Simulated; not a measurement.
**CH9AlSi2: a short trajectory**

Aim: follow CH9AlSi2 for 30 steps with a Langevin thermostat (1000 K) and see how far bonds stretch and how energy moves between motion and potential.

Method: revPBE/def2-SVP with D3(BJ) with three-body dispersion; program: unnamed code, Gaussian basis.

## 1. The geometry

An earlier PBE0-D4 in a triple-zeta def2 set relaxation fixed the geometry.

SMILES `C[SiH]([AlH2])[SiH3]`, 13 atoms, charge 0, spin multiplicity 1.

Atoms are counted from 1 here; the program's logs count them from 0.

Bond lengths: C1–Si2 1.889 Å, C1–H5 1.092 Å, C1–H6 1.092 Å, C1–H7 1.092 Å, Si2–Al3 2.449 Å, Si2–Si4 2.345 Å, Si2–H8 1.497 Å, Al3–H9 1.590 Å, Al3–H10 1.592 Å, Si4–H11 1.489 Å, Si4–H12 1.490 Å, Si4–H13 1.491 Å. Angles: Si2–C1–H5 110.6°, Si2–C1–H6 110.9°, Si2–C1–H7 110.9°, H5–C1–H6 107.9°, H5–C1–H7 108.2°, H6–C1–H7 108.2°, C1–Si2–Al3 115.0°, C1–Si2–Si4 109.7°, C1–Si2–H8 109.5°, Al3–Si2–Si4 107.4°, Al3–Si2–H8 109.4°, Si4–Si2–H8 105.5°, Si2–Al3–H9 120.3°, Si2–Al3–H10 121.1°, H9–Al3–H10 118.6°, Si2–Si4–H11 110.7°, Si2–Si4–H12 111.9°, Si2–Si4–H13 110.3° and more.

## 2. The run

in.yaml reads:

```yaml
crystal:
  periodic: [false, false, false]
  atoms:
    - {symbol: C, position_ang: [-1.240427, 1.381187, -0.536761]}
    - {symbol: Si, position_ang: [-0.229914, 0.200293, 0.537498]}
    - {symbol: Al, position_ang: [2.133040, 0.795166, 0.786633]}
    - {symbol: Si, position_ang: [-0.316003, -1.961602, -0.366024]}
    - {symbol: H, position_ang: [-0.810152, 1.453799, -1.537855]}
    - {symbol: H, position_ang: [-1.255763, 2.383709, -0.104229]}
    - {symbol: H, position_ang: [-2.271588, 1.034761, -0.632502]}
    - {symbol: H, position_ang: [-0.861068, 0.092539, 1.890153]}
    - {symbol: H, position_ang: [3.026493, 0.082956, 1.892233]}
    - {symbol: H, position_ang: [2.820545, 1.855096, -0.181650]}
    - {symbol: H, position_ang: [0.400985, -2.926853, 0.512329]}
    - {symbol: H, position_ang: [-1.717807, -2.435666, -0.541073]}
    - {symbol: H, position_ang: [0.342061, -1.989986, -1.703751]}
basis:
  gaussian: {orbitals: def2-SVP}
magnetization: {spin_polarized: true, initial_magnetization: 0}
hamiltonian: {xc: {name: revPBE}, dispersion: d3bjatm}
md: {timestep: 0.5 fs, n_steps: 30, ensemble: nvt_langevin, temperature: 1000, initial_velocities: maxwell_boltzmann, friction: 0.01, seed: 845}
```

Launch:

```sh
> dft run in.yaml --threads 4 --pin off --events-out ev --progress --plain --max-ram 10444MiB
```

Log:

```text
Functional definition: revPBE
  name "revPBE"
  cite "Zhang & Yang, Phys. Rev. Lett. 80, 890 (1998) doi:10.1103/PhysRevLett.80.890"
  cite "Perdew, Burke & Ernzerhof, Phys. Rev. Lett. 77, 3865 (1996) doi:10.1103/PhysRevLett.77.3865"
  parameter kappa = 1.245
  parameter beta = 0.06672455060314922
  exchange = pbe_x(kappa = kappa, mu = beta*pi^2/3)
  correlation = pbe_c(beta = beta)
1265 factors; their error is unknown
mean field evaluation 1: about -23515.2685 eV, gradient 3.6e1 eV
mean field evaluation 2: about -23504.7222 eV, gradient 5.3e1 eV
mean field evaluation 4: about -23522.4815 eV, gradient 2.4e0 eV
mean field evaluation 8: about -23522.5287 eV, gradient 4.1e-2 eV
mean field evaluation 16: about -23522.4394 eV, gradient 4.8e-5 eV
mean field -23522.43940704 eV, -864.4337041266 hartree, gradient 4.8e-5 eV, S^2 0.000000; 0 other end points of the search recorded, 0 dependent functions left out
the calculation of the forces begins
reference -23522.43946620 eV, -864.4337063007 hartree; 28, 28 occupied and 85, 85 virtual orbitals, 1265 factors
md step     0: t =     0.00 fs  T =   923.1 K  F+E_penalty+E_count = -23523.11955711 eV  E_kin = 1.551120 eV  (28 SCF iters)
these checks for a lower state are left out or cut short: starts, cluster_reference, orbital_swaps, neighbouring_geometries, increment
1265 factors; their error is unknown
mean field -23522.43910533 eV, -864.4336930389 hartree, gradient 1.3e-5 eV, S^2 0.000000; 0 other end points of the search recorded, 0 dependent functions left out
the calculation of the forces begins
reference -23522.43916442 eV, -864.4336952105 hartree; 28, 28 occupied and 85, 85 virtual orbitals, 1265 factors
md step     1: t =     0.50 fs  T =   904.2 K  F+E_penalty+E_count = -23523.11893056 eV  E_kin = 1.519334 eV  (29 SCF iters, 3 dispersion substeps)
these checks for a lower state are left out or cut short: starts, cluster_reference, orbital_swaps, neighbouring_geometries, increment
1265 factors; their error is unknown
mean field -23522.40460509 eV, -864.4324251787 hartree, gradient 1.3e-5 eV, S^2 0.000000; 0 other end points of the search recorded, 0 dependent functions left out
the calculation of the forces begins
reference -23522.40466412 eV, -864.4324273480 hartree; 28, 28 occupied and 85, 85 virtual orbitals, 1265 factors
md step     2: t =     1.00 fs  T =   862.7 K  F+E_penalty+E_count = -23523.08402833 eV  E_kin = 1.449647 eV  (30 SCF iters, 3 dispersion substeps)
[... from here on, the SCF cycles and remarks between the steps are left out ...]
md step     3: t =     1.50 fs  T =   816.9 K  F+E_penalty+E_count = -23523.01977949 eV  E_kin = 1.372651 eV  (30 SCF iters, 3 dispersion substeps)
md step     4: t =     2.00 fs  T =   742.0 K  F+E_penalty+E_count = -23522.93217928 eV  E_kin = 1.246850 eV  (30 SCF iters, 3 dispersion substeps)
md step     5: t =     2.50 fs  T =   718.7 K  F+E_penalty+E_count = -23522.82722740 eV  E_kin = 1.207622 eV  (30 SCF iters, 3 dispersion substeps)
md step     6: t =     3.00 fs  T =   656.6 K  F+E_penalty+E_count = -23522.71714000 eV  E_kin = 1.103420 eV  (30 SCF iters, 3 dispersion substeps)
md step     7: t =     3.50 fs  T =   582.6 K  F+E_penalty+E_count = -23522.61588266 eV  E_kin = 0.978910 eV  (30 SCF iters, 3 dispersion substeps)
md step     8: t =     4.00 fs  T =   585.3 K  F+E_penalty+E_count = -23522.52789656 eV  E_kin = 0.983585 eV  (30 SCF iters, 3 dispersion substeps)
md step     9: t =     4.50 fs  T =   546.0 K  F+E_penalty+E_count = -23522.46247324 eV  E_kin = 0.917438 eV  (30 SCF iters, 3 dispersion substeps)
md step    10: t =     5.00 fs  T =   566.7 K  F+E_penalty+E_count = -23522.42176392 eV  E_kin = 0.952243 eV  (30 SCF iters, 3 dispersion substeps)
md step    11: t =     5.50 fs  T =   532.3 K  F+E_penalty+E_count = -23522.39597429 eV  E_kin = 0.894386 eV  (31 SCF iters, 3 dispersion substeps)
md step    12: t =     6.00 fs  T =   544.3 K  F+E_penalty+E_count = -23522.38479054 eV  E_kin = 0.914625 eV  (31 SCF iters, 3 dispersion substeps)
md step    13: t =     6.50 fs  T =   547.2 K  F+E_penalty+E_count = -23522.37774844 eV  E_kin = 0.919490 eV  (31 SCF iters, 3 dispersion substeps)
md step    14: t =     7.00 fs  T =   514.5 K  F+E_penalty+E_count = -23522.37075867 eV  E_kin = 0.864533 eV  (31 SCF iters, 3 dispersion substeps)
md step    15: t =     7.50 fs  T =   474.3 K  F+E_penalty+E_count = -23522.36858169 eV  E_kin = 0.796990 eV  (31 SCF iters, 3 dispersion substeps)
md step    16: t =     8.00 fs  T =   462.6 K  F+E_penalty+E_count = -23522.37090712 eV  E_kin = 0.777379 eV  (31 SCF iters, 3 dispersion substeps)
md step    17: t =     8.50 fs  T =   467.4 K  F+E_penalty+E_count = -23522.37761645 eV  E_kin = 0.785473 eV  (31 SCF iters, 3 dispersion substeps)
md step    18: t =     9.00 fs  T =   468.6 K  F+E_penalty+E_count = -23522.38669319 eV  E_kin = 0.787497 eV  (30 SCF iters, 3 dispersion substeps)
md step    19: t =     9.50 fs  T =   513.3 K  F+E_penalty+E_count = -23522.39743380 eV  E_kin = 0.862478 eV  (30 SCF iters, 3 dispersion substeps)
md step    20: t =    10.00 fs  T =   546.9 K  F+E_penalty+E_count = -23522.40449308 eV  E_kin = 0.918958 eV  (30 SCF iters, 3 dispersion substeps)
md step    21: t =    10.50 fs  T =   519.4 K  F+E_penalty+E_count = -23522.40149361 eV  E_kin = 0.872809 eV  (30 SCF iters, 3 dispersion substeps)
md step    22: t =    11.00 fs  T =   484.4 K  F+E_penalty+E_count = -23522.38931347 eV  E_kin = 0.813938 eV  (30 SCF iters, 3 dispersion substeps)
md step    23: t =    11.50 fs  T =   464.0 K  F+E_penalty+E_count = -23522.37194986 eV  E_kin = 0.779613 eV  (30 SCF iters, 3 dispersion substeps)
md step    24: t =    12.00 fs  T =   478.5 K  F+E_penalty+E_count = -23522.34749294 eV  E_kin = 0.804134 eV  (30 SCF iters, 3 dispersion substeps)
md step    25: t =    12.50 fs  T =   488.8 K  F+E_penalty+E_count = -23522.31189777 eV  E_kin = 0.821453 eV  (31 SCF iters, 3 dispersion substeps)
md step    26: t =    13.00 fs  T =   456.6 K  F+E_penalty+E_count = -23522.27278349 eV  E_kin = 0.767299 eV  (31 SCF iters, 3 dispersion substeps)
md step    27: t =    13.50 fs  T =   471.6 K  F+E_penalty+E_count = -23522.23890233 eV  E_kin = 0.792481 eV  (31 SCF iters, 3 dispersion substeps)
md step    28: t =    14.00 fs  T =   468.2 K  F+E_penalty+E_count = -23522.21285608 eV  E_kin = 0.786737 eV  (31 SCF iters, 3 dispersion substeps)
md step    29: t =    14.50 fs  T =   454.6 K  F+E_penalty+E_count = -23522.19826445 eV  E_kin = 0.763969 eV  (30 SCF iters, 3 dispersion substeps)
these checks for a lower state are left out or cut short: starts, cluster_reference, orbital_swaps, neighbouring_geometries, increment
1265 factors; their error is unknown
mean field -23521.49857020 eV, -864.3991290105 hartree, gradient 1.5e-5 eV, S^2 0.000000; 0 other end points of the search recorded, 0 dependent functions left out
the calculation of the forces begins
reference -23521.49862909 eV, -864.3991311747 hartree; 28, 28 occupied and 85, 85 virtual orbitals, 1265 factors
1265 factors; their error is unknown
mean field evaluation 256: about -23521.4985 eV, gradient 1.2e-1 eV
mean field -23521.49857020 eV, -864.3991290105 hartree, gradient 1.5e-5 eV, S^2 0.000000; 1 other end points of the search recorded, 0 dependent functions left out
the calculation of the forces begins
reference -23521.49862909 eV, -864.3991311747 hartree; 28, 28 occupied and 85, 85 virtual orbitals, 1265 factors
md step    30: t =    15.00 fs  T =   468.4 K  F+E_penalty+E_count = -23522.19301161 eV  E_kin = 0.787011 eV  (30 SCF iters, 3 dispersion substeps)
Total energy: -23522.19307050 eV, -864.4246514259 hartree
Atom 0 at    -1.152220     1.352746    -0.591904 Å, force    -0.515085     1.678590     0.859057 eV/Å
Atom 1 at    -0.184184     0.135622     0.607539 Å, force    -1.227172     1.041514    -1.571959 eV/Å
Atom 2 at     2.096895     0.724385     0.763096 Å, force     1.268398     0.367728     0.080081 eV/Å
Atom 3 at    -0.336606    -1.885504    -0.374624 Å, force     0.424778    -1.401867    -0.084290 eV/Å
Atom 4 at    -0.633084     1.622732    -1.564940 Å, force    -0.200924     0.087273     0.934310 eV/Å
Atom 5 at    -1.413463     2.270702     0.104800 Å, force     1.057535    -0.838861    -1.322322 eV/Å
Atom 6 at    -2.213584     1.134556    -0.859512 Å, force     0.268880    -0.869192    -0.021459 eV/Å
Atom 7 at    -0.668032     0.550433     1.897232 Å, force    -0.758733    -0.205518     1.419478 eV/Å
Atom 8 at     3.094569     0.459236     2.079162 Å, force    -0.444967     0.078988    -0.614624 eV/Å
Atom 9 at     2.553440     1.603861    -0.527725 Å, force     0.209822    -0.102883     0.244331 eV/Å
Atom 10 at     0.449946    -2.806959     0.485145 Å, force     0.583336    -0.270210     0.215902 eV/Å
Atom 11 at    -1.407316    -2.848283    -0.737591 Å, force    -0.889082     0.265755    -0.009228 eV/Å
Atom 12 at     0.399436    -1.712338    -1.668713 Å, force     0.223214     0.168684    -0.129279 eV/Å
Dipole moment:    -0.106749     0.124911     0.045311 e Å
```

Run time: 63 s. Hardware: 4 threads of Arm Neoverse V1, shared host.

## 3. The trajectory

One row in 2; energies are counted from the first frame:

| time (fs) | T (K) | potential (meV) | Si2–H8 (Å) |
| --- | --- | --- | --- |
| 0.0 | 923 | 0.0 | 1.497 |
| 1.0 | 863 | 35.5 | 1.539 |
| 2.0 | 742 | 187.4 | 1.577 |
| 3.0 | 657 | 402.4 | 1.609 |
| 4.0 | 585 | 591.7 | 1.628 |
| 5.0 | 567 | 697.8 | 1.631 |
| 6.0 | 544 | 734.8 | 1.623 |
| 7.0 | 514 | 748.8 | 1.607 |
| 8.0 | 463 | 748.7 | 1.582 |
| 9.0 | 469 | 732.9 | 1.552 |
| 10.0 | 547 | 715.1 | 1.514 |
| 11.0 | 484 | 730.2 | 1.481 |
| 12.0 | 479 | 772.1 | 1.457 |
| 13.0 | 457 | 846.8 | 1.440 |
| 14.0 | 468 | 906.7 | 1.431 |
| 15.0 | 468 | 926.5 | 1.439 |

Positions (Å) and forces (eV/Å) at 15.0 fs:

```xyz
13

C    -1.152    1.353   -0.592   -0.515    1.679    0.859
Si   -0.184    0.136    0.608   -1.227    1.042   -1.572
Al    2.097    0.724    0.763    1.268    0.368    0.080
Si   -0.337   -1.886   -0.375    0.425   -1.402   -0.084
H    -0.633    1.623   -1.565   -0.201    0.087    0.934
H    -1.413    2.271    0.105    1.058   -0.839   -1.322
H    -2.214    1.135   -0.860    0.269   -0.869   -0.021
H    -0.668    0.550    1.897   -0.759   -0.206    1.419
H     3.095    0.459    2.079   -0.445    0.079   -0.615
H     2.553    1.604   -0.528    0.210   -0.103    0.244
H     0.450   -2.807    0.485    0.583   -0.270    0.216
H    -1.407   -2.848   -0.738   -0.889    0.266   -0.009
H     0.399   -1.712   -1.669    0.223    0.169   -0.129
```

## 4. What came out

| quantity | value |
| --- | --- |
| length | 30 steps of 0.5 fs |
| temperature, first and last frame | 923, 468 K |
| temperature, second half | mean 480 K, from 455 to 547 K |
| swing of the potential | 927 meV |
| range of Si2–H8 | 1.431 to 1.632 Å |

**Reading.** From 923 K at the start the temperature swings between 455 and 923 K: with 13 atoms it has no steady value yet; energy flows between kinetic and potential parts, and any thermostat adds or takes heat. Si2–H8 swings most, by 0.20 Å; no bond breaks. A run of 15 fs gives no averages.
